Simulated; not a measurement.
# Nb2O5: normal modes, part 2 of 4

Aim: for Nb2O5, relax the cell and compute the harmonic modes.

DFT r2SCAN, scalar-relativistic, plane waves, PAW. The steps go on from the part before.

## 3. Rough relaxation on the coarse mesh

input.yaml reads:

```yaml
crystal:
  lattice:
    - [3.091102, -2.626306, 0.0]
    - [3.091102, 2.626306, 0.0]
    - [-2.800159, 0.0, 5.130743]
  atoms:
    - { symbol: Nb, position: [0.770908, 0.849698, 0.704941] }
    - { symbol: Nb, position: [0.150302, 0.229092, 0.295059] }
    - { symbol: O, position: [0.71714, 0.28286, 0.5] }
    - { symbol: O, position: [0.208934, 0.637316, 0.646266] }
    - { symbol: O, position: [0.11592, 0.237886, 0.963951] }
    - { symbol: O, position: [0.762114, 0.88408, 0.036049] }
    - { symbol: O, position: [0.362684, 0.791066, 0.353734] }
basis:
  ecutwfc: 500
kpoints:
  mp_grid: { grid: [6, 6, 4] }
hamiltonian:
  xc: r2scan
scf:
  occupations: { method: gaussian, width: 0.1 }
output:
  forces: true
  stress: true
  eigenvalues: true
relax:
  adjacent_minimum: "off"
  f_tol: 0.05
  max_steps: 80
  cell: { stress_tol: 0.5 }
```

The run is started by

```
dft run input.yaml --threads 2 --pin off --max-ram 5120MiB --backend cpu --events-out ev --progress --plain --runs-dir out
```

The log of the run:

```text
Warning: RAYON_NUM_THREADS=2 ignored (pool sized by the plan → 2); use --threads N
Engine: dft, aarch64-unknown-linux-gnu
Pseudopotentials: kind: paw
Pseudopotential: Nb, paw, valence charge 13, recommended cutoff 500 eV (meta_gga), Nb.paw
Pseudopotential: O, paw, valence charge 6, recommended cutoff 500 eV (meta_gga), O.paw
Functional definition: r2SCAN
  parameter k0 = 0.174
  parameter k1 = 0.065
  parameter a1 = 4.9479
  exchange = r2scan_x(k0 = k0, k1 = k1, a1 = a1)
  correlation = r2scan_c
Crystal: 7 atoms, lattice volume = 83.305 Å³
Basis set: ecut = 500 eV, 2133 PW (Γ), exchange–correlation on 120×120×180 points (64 copies of the dense FFT grid, shifted against one another)
Bands: 35, of which v1, the nominal top of the filled ones, is band 28 counted from 1 (27 counted from 0)
Symmetry: 2 space group operations
Space group: C2 (ITA 5), of the structure as read, at distance tolerance 4.4e-5 Å
k-points: 47 of 144 (time reversal used)
Non-local potential: Nb, projectors of the file, l = 0: 3, l = 1: 2, l = 2: 2, l = 3: 1
Non-local potential: O, projectors of the file, l = 0: 2, l = 1: 2, l = 2: 1
PAW form: soft (Blöchl's): semilocal exchange-correlation on the pseudo side does not see the compensation charge
PAW frozen core: Nb, regenerated for the run's functional (the file was generated under x = pbe(κ = 0.804, μ = 0.2195149727645171), c = pbe(β = 0.06672455060314922))
PAW frozen core: O, regenerated for the run's functional (the file was generated under x = pbe(κ = 0.804, μ = 0.2195149727645171), c = pbe(β = 0.06672455060314922))
PAW one-centre angular grid: Nb, 590 points (default); XC on 160 Gauss nodes
PAW one-centre angular grid: O, 302 points (default); XC on 160 Gauss nodes
Initial density: superposition of atomic densities (neutral atoms: chi_scale 0, normalization atom), corrected by the library's trained network
Initial wavefunctions: pseudopotential atomic-orbital guess
Functional: x = r2scan, c = r2scan; τ floored in thin density (d = 2e-4 eV/Å³)
SCF iter   1: F=—  HF=-11974.770351 eV  |F-HF|=—  |Δ(HF+E_count)|=         —  Δρ=2.12e-2  dr2=4.81e-1  dr2_τ=4.95e-1  ethr=1.77e-3  ⟨swp⟩=6.0  Hψ=6523  notcnv=0
preconditioner: auto → Resta (q_TF=auto, 2.554 Å⁻¹)  ε∞=6.3  [insulator: Δε(μ)=2.540 eV  Ē_g=11.169 eV  σ=0.100 eV  W_gap=1.00  n_scr=28 (ndim 8)  ℏωp=25.7 eV  f_vac=0.060  D(μ)=0.00/eV (n_scr^D=0)  ε∞_Penn≈6.3]
SCF iter   2: F=—  HF=-11974.796071 eV  |F-HF|=—  |Δ(HF+E_count)|=   2.57e-2  Δρ=1.03e-2  dr2=3.45e-2  dr2_τ=3.31e-2  ethr=8.59e-4  ⟨swp⟩=3.0  Hψ=3196  notcnv=0  defer=94
SCF iter   3: F=—  HF=-11974.794619 eV  |F-HF|=—  |Δ(HF+E_count)|=   1.45e-3  Δρ=4.33e-3  dr2=7.41e-3  dr2_τ=6.87e-4  ethr=6.16e-5  ⟨swp⟩=2.0  Hψ=2486  notcnv=0  defer=94
SCF iter   4: F=—  HF=-11974.795072 eV  |F-HF|=—  |Δ(HF+E_count)|=   4.53e-4  Δρ=1.02e-3  dr2=4.17e-4  dr2_τ=6.06e-5  ethr=1.32e-5  ⟨swp⟩=2.7  Hψ=2913  notcnv=0  defer=94
SCF iter   5: F=—  HF=-11974.795203 eV  |F-HF|=—  |Δ(HF+E_count)|=   1.31e-4  Δρ=4.37e-4  dr2=1.56e-4  dr2_τ=2.14e-5  ethr=7.45e-7  ⟨swp⟩=2.0  Hψ=2459  notcnv=0  defer=94
SCF iter   6: F=—  HF=-11974.795187 eV  |F-HF|=—  |Δ(HF+E_count)|=   1.60e-5  Δρ=1.08e-4  dr2=1.27e-5  dr2_τ=1.09e-6  ethr=2.78e-7  ⟨swp⟩=2.0  Hψ=2219  notcnv=0  defer=94
SCF iter   7: F=—  HF=-11974.795189 eV  |F-HF|=—  |Δ(HF+E_count)|=   2.09e-6  Δρ=4.87e-5  dr2=2.20e-6  dr2_τ=2.27e-7  ethr=2.26e-8  ⟨swp⟩=2.0  Hψ=2295  notcnv=0  defer=94
SCF iter   8: F=—  HF=-11974.795189 eV  |F-HF|=—  |Δ(HF+E_count)|=   2.20e-8  Δρ=1.60e-5  dr2=2.30e-7  dr2_τ=1.59e-8  ethr=3.94e-9  ⟨swp⟩=2.0  Hψ=2188  notcnv=0  defer=94
SCF iter   9: F=-11974.795189 eV  HF=-11974.795189 eV  |F-HF|=2.49e-8  |Δ(HF+E_count)|=   5.66e-9  Δρ=7.54e-6  dr2=3.98e-8  dr2_τ=6.02e-9  ethr=1.79e-10  ⟨swp⟩=9.0  Hψ=6342  notcnv=0
SCF 1 converged in 9 iterations: F = -11974.795189 eV  dr2 = 3.98e-8
relax step   1: F+E_penalty+E_count = -11974.79518886 eV  Δ(F+E_penalty+E_count) = +0.000e0 eV  max|allowed force component| = 8.350e-1 eV/Å  Δτ_max = 0.0000 Å  P = -10.255 GPa  Ω = 83.305 Å³  (9 SCF iters, dr2 threshold 1.00e-7 eV, accepted)
Crystal: 7 atoms, lattice volume = 78.866 Å³
Basis set: ecut = 500 eV, 2001 PW (Γ), exchange–correlation on 120×120×180 points (64 copies of the dense FFT grid, shifted against one another)
Initial density: handed on by an earlier stage of this run
Initial wavefunctions: those handed on with the density
iter 1 solved again at ethr=9.69e-5 eV; its pass at ethr=3.10e-3 eV (dr2=5.43e-2 eV) is discarded
SCF iter   1: F=—  HF=-11974.780284 eV  |F-HF|=—  |Δ(HF+E_count)|=         —  Δρ=9.26e-3  dr2=5.45e-2  dr2_τ=2.16e-1  ethr=9.69e-5  ⟨swp⟩=1.0  Hψ=9530  notcnv=0
preconditioner: auto → Resta (q_TF=auto, 2.577 Å⁻¹)  ε∞=6.4  [insulator: Δε(μ)=2.381 eV  Ē_g=11.355 eV  σ=0.100 eV  W_gap=1.00  n_scr=28 (ndim 8)  ℏωp=26.4 eV  f_vac=0.048  D(μ)=0.00/eV (n_scr^D=0)  ε∞_Penn≈6.4]
SCF iter   2: F=—  HF=-11974.917152 eV  |F-HF|=—  |Δ(HF+E_count)|=   1.37e-1  Δρ=3.48e-3  dr2=8.16e-3  dr2_τ=2.01e-3  ethr=9.69e-5  ⟨swp⟩=2.0  Hψ=3161  notcnv=0
SCF iter   3: F=—  HF=-11974.917322 eV  |F-HF|=—  |Δ(HF+E_count)|=   1.69e-4  Δρ=1.71e-3  dr2=2.23e-3  dr2_τ=1.99e-4  ethr=1.46e-5  ⟨swp⟩=2.0  Hψ=2351  notcnv=0
SCF iter   4: F=—  HF=-11974.917221 eV  |F-HF|=—  |Δ(HF+E_count)|=   1.01e-4  Δρ=4.76e-4  dr2=1.52e-4  dr2_τ=1.33e-5  ethr=3.98e-6  ⟨swp⟩=2.1  Hψ=2514  notcnv=0
SCF iter   5: F=—  HF=-11974.917248 eV  |F-HF|=—  |Δ(HF+E_count)|=   2.69e-5  Δρ=3.11e-4  dr2=7.29e-5  dr2_τ=9.04e-6  ethr=2.72e-7  ⟨swp⟩=2.0  Hψ=2482  notcnv=0
SCF iter   6: F=—  HF=-11974.917239 eV  |F-HF|=—  |Δ(HF+E_count)|=   8.82e-6  Δρ=9.98e-5  dr2=8.32e-6  dr2_τ=9.45e-7  ethr=1.30e-7  ⟨swp⟩=2.0  Hψ=2475  notcnv=0
SCF iter   7: F=—  HF=-11974.917239 eV  |F-HF|=—  |Δ(HF+E_count)|=   1.44e-7  Δρ=4.50e-5  dr2=1.85e-6  dr2_τ=1.56e-7  ethr=1.48e-8  ⟨swp⟩=2.0  Hψ=2583  notcnv=0
SCF iter   8: F=-11974.917239 eV  HF=-11974.917239 eV  |F-HF|=3.38e-8  |Δ(HF+E_count)|=   1.84e-8  Δρ=1.17e-5  dr2=1.13e-7  dr2_τ=9.36e-9  ethr=1.25e-9  ⟨swp⟩=5.0  Hψ=6317  notcnv=0
SCF 2 converged in 8 iterations: F = -11974.917239 eV  dr2 = 1.13e-7
relax step   2: F+E_penalty+E_count = -11974.91723859 eV  Δ(F+E_penalty+E_count) = -1.220e-1 eV  max|allowed force component| = 1.278e-1 eV/Å  Δτ_max = 0.0134 Å  P = +1.218 GPa  Ω = 78.866 Å³  energy of the carried Pulay correction = +2.926e-3 eV  (8 SCF iters, dr2 threshold 7.00e-7 eV, accepted)
Crystal: 7 atoms, lattice volume = 79.635 Å³
Basis set: ecut = 500 eV, 2037 PW (Γ), exchange–correlation on 120×120×180 points (64 copies of the dense FFT grid, shifted against one another)
iter 1 solved again at ethr=2.20e-6 eV; its pass at ethr=3.10e-3 eV (dr2=1.23e-3 eV) is discarded
SCF iter   1: F=—  HF=-11974.909162 eV  |F-HF|=—  |Δ(HF+E_count)|=         —  Δρ=1.67e-3  dr2=1.25e-3  dr2_τ=2.88e-2  ethr=2.20e-6  ⟨swp⟩=2.0  Hψ=9638  notcnv=0
preconditioner: auto → Resta (q_TF=auto, 2.573 Å⁻¹)  ε∞=6.5  [insulator: Δε(μ)=2.284 eV  Ē_g=11.256 eV  σ=0.100 eV  W_gap=1.00  n_scr=28 (ndim 8)  ℏωp=26.3 eV  f_vac=0.060  D(μ)=0.00/eV (n_scr^D=0)  ε∞_Penn≈6.5]
SCF iter   2: F=—  HF=-11974.919578 eV  |F-HF|=—  |Δ(HF+E_count)|=   1.04e-2  Δρ=9.29e-4  dr2=3.61e-4  dr2_τ=4.90e-5  ethr=2.20e-6  ⟨swp⟩=2.0  Hψ=2961  notcnv=0
SCF iter   3: F=—  HF=-11974.919637 eV  |F-HF|=—  |Δ(HF+E_count)|=   5.86e-5  Δρ=4.06e-4  dr2=1.11e-4  dr2_τ=1.87e-5  ethr=6.45e-7  ⟨swp⟩=2.0  Hψ=2466  notcnv=0
SCF iter   4: F=—  HF=-11974.919633 eV  |F-HF|=—  |Δ(HF+E_count)|=   3.54e-6  Δρ=1.22e-4  dr2=1.22e-5  dr2_τ=3.15e-6  ethr=1.99e-7  ⟨swp⟩=2.0  Hψ=2357  notcnv=0
SCF iter   5: F=—  HF=-11974.919636 eV  |F-HF|=—  |Δ(HF+E_count)|=   2.10e-6  Δρ=6.24e-5  dr2=2.55e-6  dr2_τ=1.98e-7  ethr=2.17e-8  ⟨swp⟩=2.0  Hψ=2462  notcnv=0
SCF iter   6: F=—  HF=-11974.919636 eV  |F-HF|=—  |Δ(HF+E_count)|=   9.13e-7  Δρ=3.15e-5  dr2=8.34e-7  dr2_τ=1.06e-7  ethr=1.25e-9  ⟨swp⟩=6.1  Hψ=7037  notcnv=0
SCF iter   7: F=-11974.919636 eV  HF=-11974.919636 eV  |F-HF|=7.50e-9  |Δ(HF+E_count)|=   7.58e-8  Δρ=8.09e-6  dr2=4.56e-8  dr2_τ=4.27e-9  ethr=1.25e-9  ⟨swp⟩=4.1  Hψ=5189  notcnv=0
SCF 3 converged in 7 iterations: F = -11974.919636 eV  dr2 = 4.56e-8
relax step   3: F+E_penalty+E_count = -11974.91963642 eV  Δ(F+E_penalty+E_count) = -2.398e-3 eV  max|allowed force component| = 1.412e-1 eV/Å  Δτ_max = 0.0130 Å  P = +0.021 GPa  Ω = 79.635 Å³  energy of the carried Pulay correction = +2.408e-3 eV  (7 SCF iters, dr2 threshold 7.00e-7 eV, accepted)
Crystal: 7 atoms, lattice volume = 79.530 Å³
Basis set: ecut = 500 eV, 2027 PW (Γ), exchange–correlation on 120×120×180 points (64 copies of the dense FFT grid, shifted against one another)
iter 1 solved again at ethr=3.88e-7 eV; its pass at ethr=3.10e-3 eV (dr2=2.17e-4 eV) is discarded
SCF iter   1: F=—  HF=-11974.921001 eV  |F-HF|=—  |Δ(HF+E_count)|=         —  Δρ=7.11e-4  dr2=2.04e-4  dr2_τ=4.89e-3  ethr=3.88e-7  ⟨swp⟩=3.5  Hψ=9117  notcnv=0
preconditioner: auto → Resta (q_TF=auto, 2.573 Å⁻¹)  ε∞=6.5  [insulator: Δε(μ)=2.299 eV  Ē_g=11.258 eV  σ=0.100 eV  W_gap=1.00  n_scr=28 (ndim 8)  ℏωp=26.3 eV  f_vac=0.057  D(μ)=0.00/eV (n_scr^D=0)  ε∞_Penn≈6.5]
SCF iter   2: F=—  HF=-11974.921855 eV  |F-HF|=—  |Δ(HF+E_count)|=   8.54e-4  Δρ=4.30e-4  dr2=6.44e-5  dr2_τ=1.13e-5  ethr=3.65e-7  ⟨swp⟩=2.0  Hψ=2961  notcnv=0
SCF iter   3: F=—  HF=-11974.921864 eV  |F-HF|=—  |Δ(HF+E_count)|=   9.50e-6  Δρ=2.04e-4  dr2=1.90e-5  dr2_τ=2.66e-6  ethr=1.15e-7  ⟨swp⟩=2.4  Hψ=2477  notcnv=0
SCF iter   4: F=—  HF=-11974.921868 eV  |F-HF|=—  |Δ(HF+E_count)|=   3.86e-6  Δρ=3.31e-5  dr2=9.40e-7  dr2_τ=1.09e-7  ethr=3.39e-8  ⟨swp⟩=2.3  Hψ=2679  notcnv=0
SCF iter   5: F=-11974.921868 eV  HF=-11974.921868 eV  |F-HF|=4.60e-8  |Δ(HF+E_count)|=   3.25e-7  Δρ=1.50e-5  dr2=2.11e-7  dr2_τ=1.64e-8  ethr=1.25e-9  ⟨swp⟩=5.0  Hψ=6415  notcnv=0
SCF 4 converged in 5 iterations: F = -11974.921868 eV  dr2 = 2.11e-7
relax step   4: F+E_penalty+E_count = -11974.92186840 eV  Δ(F+E_penalty+E_count) = -2.232e-3 eV  max|allowed force component| = 2.486e-2 eV/Å  Δτ_max = 0.0053 Å  P = -0.067 GPa  Ω = 79.530 Å³  energy of the carried Pulay correction = +2.478e-3 eV  (5 SCF iters, dr2 threshold 7.00e-7 eV, accepted)
Initial wavefunctions: pseudopotential atomic-orbital guess (no wavefunctions were taken with the density)
iter 1 solved again at ethr=7.43e-8 eV; its pass at ethr=3.10e-3 eV (dr2=4.16e-5 eV) is discarded
SCF iter   1: F=—  HF=-11974.919084 eV  |F-HF|=—  |Δ(HF+E_count)|=         —  Δρ=1.78e-4  dr2=2.64e-6  dr2_τ=1.50e-5  ethr=7.43e-8  ⟨swp⟩=4.1  Hψ=11650  notcnv=0
preconditioner: auto → Resta (q_TF=auto, 2.573 Å⁻¹)  ε∞=6.5  [insulator: Δε(μ)=2.300 eV  Ē_g=11.260 eV  σ=0.100 eV  W_gap=1.00  n_scr=28 (ndim 8)  ℏωp=26.3 eV  f_vac=0.057  D(μ)=0.00/eV (n_scr^D=0)  ε∞_Penn≈6.5]
SCF iter   2: F=—  HF=-11974.919087 eV  |F-HF|=—  |Δ(HF+E_count)|=   3.86e-6  Δρ=9.42e-5  dr2=7.85e-7  dr2_τ=8.76e-7  ethr=4.72e-9  ⟨swp⟩=2.0  Hψ=2423  notcnv=0
SCF iter   3: F=—  HF=-11974.919089 eV  |F-HF|=—  |Δ(HF+E_count)|=   1.23e-6  Δρ=1.18e-5  dr2=1.09e-7  dr2_τ=1.62e-8  ethr=1.40e-9  ⟨swp⟩=2.3  Hψ=2726  notcnv=0
SCF iter   4: F=—  HF=-11974.919089 eV  |F-HF|=—  |Δ(HF+E_count)|=   1.71e-8  Δρ=2.95e-6  dr2=9.70e-9  dr2_τ=4.37e-10  ethr=1.94e-10  ⟨swp⟩=2.2  Hψ=2332  notcnv=0
SCF iter   5: F=-11974.919089 eV  HF=-11974.919089 eV  |F-HF|=2.16e-9  |Δ(HF+E_count)|=   2.53e-9  Δρ=2.17e-6  dr2=3.90e-9  dr2_τ=4.04e-10  ethr=1.25e-11  ⟨swp⟩=4.7  Hψ=5670  notcnv=0
SCF 5 converged in 5 iterations: F = -11974.919089 eV  dr2 = 3.90e-9
relax step   5: F+E_penalty+E_count = -11974.91908866 eV  Δ(F+E_penalty+E_count) = +2.780e-3 eV  max|allowed force component| = 2.457e-2 eV/Å  Δτ_max = 0.0000 Å  P = -0.040 GPa  Ω = 79.530 Å³  stress off target by 1.17e-1 GPa  SCF on the basis re-selected at this cell (its energy is not comparable with the rows above)  (5 SCF iters)
basis re-selected at this cell: Δ(F+E_penalty+E_count) = +2.780e-3 eV, ΔP = +0.027 GPa vs the last step (what re-selecting the basis moved, of the pressure what is left beyond the Pulay correction that the steps carried, after the strain that the cell walked since its last selection, with what the two solves' SCF thresholds leave and, on support functions, any second-order correction that the steps lacked; it is no measure of the basis error at this ecutwfc). This SCF's stress stands 1.17e-1 GPa from its target on what of the cell is left free (relax.cell.stress_tol is 5.00e-1 GPa) and its largest allowed force component is 2.46e-2 eV/Å (relax.f_tol is 5.00e-2 eV/Å): within both
SCF converged after 5 iterations
Free energy (F): -11974.919089 eV
Harris-Foulkes:  -11974.919089 eV  (|F-HF|=2.16e-9)
Internal energy: -11974.919089 eV  (E = F + TS)
E sigma→0 (E₀):  -11974.919089 eV
Fermi energy:    10.926697 eV
--- Per-component energies (eV) ---
  E_band       = -347.978813
  E_kinetic    = 1666.578679
  E_local      = -3600.607206  (includes V_loc(G=0)·N_el)
  E_nonlocal   = 466.161695
  E_hartree    = 1226.923689
  E_xc         = -707.079037
  E_vxc        = -1001.881385  (∫ρ·V_xc dr)
  E_paw        = -6976.061795  (= ΣΔE_a)
  E_vpaw       = -395.210618  (= ΣTr[D̂ρ^β])
  E_aug_tail   = 0.005071  (compensation charges beyond the density's cutoff)
  E_vtau       = 63.127773  (kinetic-family band-sum trace: ∫τ·v_τ [+ j·A + Jᵃ·Aᵃ] dr)
  E_ewald      = -4050.295618
  E_core_change = -0.544566  (= ΣΔE_core)
  E_smearing   = -0.000000  (= −TS)
  E_closure    = -0.000000  (closes the sum)
  Σ components = -11974.919089   (vs F -11974.919089, Δ=0.00e0)
--- Forces (eV/Å), atoms counted from 1 ---
  atom   1  Nb    -0.02044060    -0.01471884     0.00189655
  atom   2  Nb     0.02044060    -0.01471884    -0.00189655
  atom   3  O     -0.00000000     0.01147803     0.00000000
  atom   4  O      0.00934518     0.01389639     0.01688539
  atom   5  O     -0.00362269    -0.00492108     0.02456822
  atom   6  O      0.00362269    -0.00492108    -0.02456822
  atom   7  O     -0.00934518     0.01389639    -0.01688539
  max |Σ_I F_I| component: 9.03e-6 eV/Å
--- Stress (GPa, compression-positive) ---
       -0.015982      -0.000000       0.114187
       -0.000000      -0.114965      -0.000000
        0.114189      -0.000000       0.011477
  P = ⅓ Tr σ = -0.0398 GPa (-0.398 kbar)
--- Band table (eV; the first three rows and the last of 47) ---
  k-point 0: bands = ["-47.3459", "-47.2786", "-23.1860", "-22.8650", "-22.6755", "-22.6614", "-22.5673", "-22.4393", "-10.0192", "-8.2191", "-8.1709", "-7.7803", "-7.7403", "3.7674", "4.0860", "4.4653", "4.8693", "5.9349", "5.9758", "6.1714", "6.8167", "6.9341", "7.2424", "7.7455", "7.9465", "8.2774", "8.6775", "9.7780", "13.2089", "13.4198", "13.7208", "14.1665", "14.3999", "15.2378", "15.7426"]
  k-point 1: bands = ["-47.3361", "-47.2885", "-23.1090", "-22.8725", "-22.7447", "-22.6094", "-22.5695", "-22.4989", "-9.8061", "-8.2535", "-8.2205", "-8.0155", "-7.6777", "3.8130", "4.1970", "4.2907", "5.1842", "5.4399", "5.9682", "6.2362", "6.6949", "6.8805", "7.6373", "7.8875", "8.0316", "8.2285", "8.7851", "9.5359", "13.1098", "13.3821", "13.9291", "14.3806", "14.5942", "14.9876", "15.6969"]
  k-point 2: bands = ["-47.3131", "-47.3116", "-22.9857", "-22.8752", "-22.8234", "-22.6341", "-22.5642", "-22.5309", "-9.5071", "-8.4367", "-8.2605", "-8.1821", "-7.6296", "3.9280", "4.1639", "4.3637", "5.0154", "5.2663", "5.9231", "6.3328", "6.6034", "7.3871", "7.4842", "7.8538", "8.0875", "8.6257", "8.9048", "8.9104", "13.4553", "13.5972", "13.6640", "14.3276", "14.5489", "15.1848", "15.7237"]
  k-point 46: bands = ["-47.3321", "-47.2849", "-23.1137", "-22.9773", "-22.7907", "-22.6722", "-22.5544", "-22.5444", "-8.6344", "-8.4007", "-8.3344", "-8.1126", "-7.6965", "4.0926", "4.1319", "4.5574", "4.5659", "5.2904", "5.9281", "6.1306", "6.4748", "7.0849", "7.7747", "7.9250", "7.9464", "8.5392", "9.1405", "9.4425", "12.3900", "12.7971", "13.1930", "13.7906", "14.5178", "15.3257", "15.5291"]
--- Relaxed structure (4 steps of the walk, 4 accepted, 1 SCFs on fresh bases) ---
  F+E_penalty+E_count = -11974.91908866 eV   max|allowed force component| = 2.457e-2 eV/Å   (the final SCF, on the basis selected at the relaxed cell)
  cell:  # Å, volume = 79.5296 Å³
    - [3.0462873345057377, -2.576771098731943, 0.0029651080494645958]
    - [3.0462873345057377, 2.576771098731943, 0.002965108049464581]
    - [-2.754640800896644, -1.5004676848491605e-17, 5.063167942936318]
  atoms:
    - { symbol: Nb, position: [0.7698052857419041, 0.8490724122697764, 0.7055768708463567] }
    - { symbol: Nb, position: [0.1509275877302235, 0.23019471425809596, 0.29442312915364344] }
    - { symbol: O, position: [0.718363822028227, 0.2816361779717731, 0.5000000000000001] }
    - { symbol: O, position: [0.20972860896781512, 0.636528674659071, 0.6467796512491634] }
    - { symbol: O, position: [0.11346260080820592, 0.2377572306173046, 0.9631799092644363] }
    - { symbol: O, position: [0.7622427693826954, 0.886537399191794, 0.036820090735563846] }
    - { symbol: O, position: [0.36347132534092896, 0.7902713910321849, 0.3532203487508368] }
```

Wall time 66 s (2 threads of Arm Neoverse V2, shared host); peak memory 0.54 GiB.

Relaxation path:

| step | energy from step 1 (eV/cell) | largest force component (eV/Å) | pressure (GPa) | volume (Å³) |
| --- | --- | --- | --- | --- |
| 1 | 0.0000 | 0.8350 | -10.25 | 83.30 |
| 2 | -0.1220 | 0.1278 | 1.22 | 78.87 |
| 3 | -0.1244 | 0.1412 | 0.02 | 79.63 |
| 4 | -0.1267 | 0.0249 | -0.07 | 79.53 |
| 5 | -0.1239 | 0.0246 | -0.04 | 79.53 |

Step 1 is the start. Step 5 repeats the geometry before it on a plane-wave basis chosen anew for that cell, so its energy need not be comparable with the rows above.

Lengths and angles in the start's conventional setting:

|  | before | after | change |
| --- | --- | --- | --- |
| a (Å) | 6.182 | 6.093 | -1.4 % |
| b (Å) | 5.253 | 5.154 | -1.9 % |
| c (Å) | 5.845 | 5.764 | -1.4 % |
| β (°) | 118.62 | 118.49 | -0.1 % |
| volume (Å³/atom) | 11.90 | 11.36 | -4.5 % |
| shortest distance (Å) | 1.902 | 1.871 | -1.6 % |
| space group (0.01 Å) | C2 | C2 | same |

The run keeps the 2 symmetry operations of the start, so it could not have lowered the symmetry.

(Part 2 of 4 ends here.)
